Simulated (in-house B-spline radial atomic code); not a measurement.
# Po⁹⁺: excited configurations

Aim: the energies of several excited configurations of Po⁹⁺ above a reference configuration, each from its own self-consistent run.

The numbers are computed with in-house B-spline radial atomic code version 1 (Dirac-Hartree-Fock, average of configuration, Fermi nucleus, basis-set limit), except any that are marked as measured or tabulated.

### 1 What is computed

* element: polonium (Z = 84)
* charge: +9
* electrons: 75
* configuration: [Xe] 4f14 5d7
* Hamiltonian: Dirac-Coulomb
* nucleus: Fermi, rms radius 5.563 fm

Outer shells as boxes (Hund's rule):

[Xe] 4f14 5d7
```
[Xe] core
4f [↑↓][↑↓][↑↓][↑↓][↑↓][↑↓][↑↓]
5d [↑↓][↑↓][↑ ][↑ ][↑ ]
```

The boxes draw the filling by Hund's rule, which heavy ions in jj coupling don't follow; these runs average over all states of the configuration.

Settings, as recorded:

```ini
Z = 84
electrons = 75.0
configuration = [Xe] 4f14 5d7
hamiltonian = dirac
method = hf
spin_polarised = False
nucleus = fermi
rms_radius = 5.5628
mass_number = 209
atomic_mass = 208.982430361
speed_of_light = 137.035999084
```

From the earlier run of the reference: total energy -22208.992432 hartree. Levels, eight at most:

```tsv
orbital	occupation	energy (eV)	<r> (bohr)
4d5/2	6	-631.72	0.4174
4f5/2	6	-340.94	0.4227
4f7/2	8	-334.76	0.4284
5s1/2	2	-328.30	0.8067
5p1/2	2	-276.49	0.8482
5p3/2	4	-247.03	0.9197
5d3/2	2.8	-171.57	1.050
5d5/2	4.2	-167.35	1.077
```

### 2 Run with [Xe] 4f13 5d7 7d1

Settings, as recorded:

```ini
Z = 84
electrons = 75.0
configuration = [Xe] 4f13 5d7 7d1
hamiltonian = dirac
method = hf
spin_polarised = False
nucleus = fermi
rms_radius = 5.5628
mass_number = 209
atomic_mass = 208.982430361
speed_of_light = 137.035999084
```

### 3 Configuration [Kr] 4d10 4f14 5s2 5p5 5d7 7s1

The settings differ from step 2 so:

```diff
@@ -2,3 +2,3 @@
 electrons = 75.0
-configuration = [Xe] 4f13 5d7 7d1
+configuration = [Kr] 4d10 4f14 5s2 5p5 5d7 7s1
 hamiltonian = dirac
```

### 4 [Xe] 4f13 5d7 6s1

The settings differ from step 3 so:

```diff
@@ -2,3 +2,3 @@
 electrons = 75.0
-configuration = [Kr] 4d10 4f14 5s2 5p5 5d7 7s1
+configuration = [Xe] 4f13 5d7 6s1
 hamiltonian = dirac
```

### 5 Run with [Xe] 4f14 5d6 9f1

The settings differ from step 4 so:

```diff
@@ -2,3 +2,3 @@
 electrons = 75.0
-configuration = [Xe] 4f13 5d7 6s1
+configuration = [Xe] 4f14 5d6 9f1
 hamiltonian = dirac
```

### 6 Configuration [Xe] 4f13 5d7 8d1

The settings differ from step 5 so:

```diff
@@ -2,3 +2,3 @@
 electrons = 75.0
-configuration = [Xe] 4f14 5d6 9f1
+configuration = [Xe] 4f13 5d7 8d1
 hamiltonian = dirac
```

### 7 Configuration [Xe] 4f13 5d7 8f1

The settings differ from step 6 so:

```diff
@@ -2,3 +2,3 @@
 electrons = 75.0
-configuration = [Xe] 4f13 5d7 8d1
+configuration = [Xe] 4f13 5d7 8f1
 hamiltonian = dirac
```

Before running: How far above the reference does each configuration lie (order and size, in eV)?

The runs gave:

| net move | configuration | energy above the reference (eV) | with Breit, QED, recoil (eV) | largest <r> (bohr) |
| --- | --- | --- | --- | --- |
| 5d → 9f | [Xe] 4f14 5d6 9f1 | 146.07 | 146.04 | 8.69 |
| 5p → 7s | [Kr] 4d10 4f14 5s2 5p5 5d7 7s1 | 181.34 | 181.06 | 2.81 |
| 4f → 6s | [Xe] 4f13 5d7 6s1 | 197.73 | 198.22 | 1.62 |
| 4f → 7d | [Xe] 4f13 5d7 7d1 | 275.49 | 275.80 | 3.64 |
| 4f → 8d | [Xe] 4f13 5d7 8d1 | 291.83 | 292.12 | 5.33 |
| 4f → 8f | [Xe] 4f13 5d7 8f1 | 299.46 | 299.75 | 6.44 |

Quantum defects of the promoted electron, δ = n − ζ/√(−2ε) with ζ = 10 and ε its orbital energy in hartree:

| promotion | δ |
| --- | --- |
| 5d → 9f | 1.144 |
| 5p → 7s | 2.714 |
| 4f → 6s | 2.778 |
| 4f → 7d | 1.940 |
| 4f → 8d | 1.920 |
| 4f → 8f | 1.171 |

What this shows: The lowest of them is 5d → 9f at 146.07 eV and the highest 4f → 8f at 299.46 eV. 5 of them lie more than 2 % above the ionisation threshold that Koopmans' theorem gives (167.35 eV), where such states can decay by emitting an electron. Of those tabulated, the defect is largest for 6s (2.78) and least for 9f (1.14): low angular momentum penetrates the core, high angular momentum stays outside it. Two partly filled shells share a symmetry and can mix in the average, which may lower the energy, for: 4f → 7d; 4f → 8d; 4f → 8f. These are averages over configurations, without correlation, not spectroscopic levels.

Run times: 7 timed runs behind this took 1.4 to 1.8 s of wall time each (median 1.6 s), on one thread (processor not recorded).
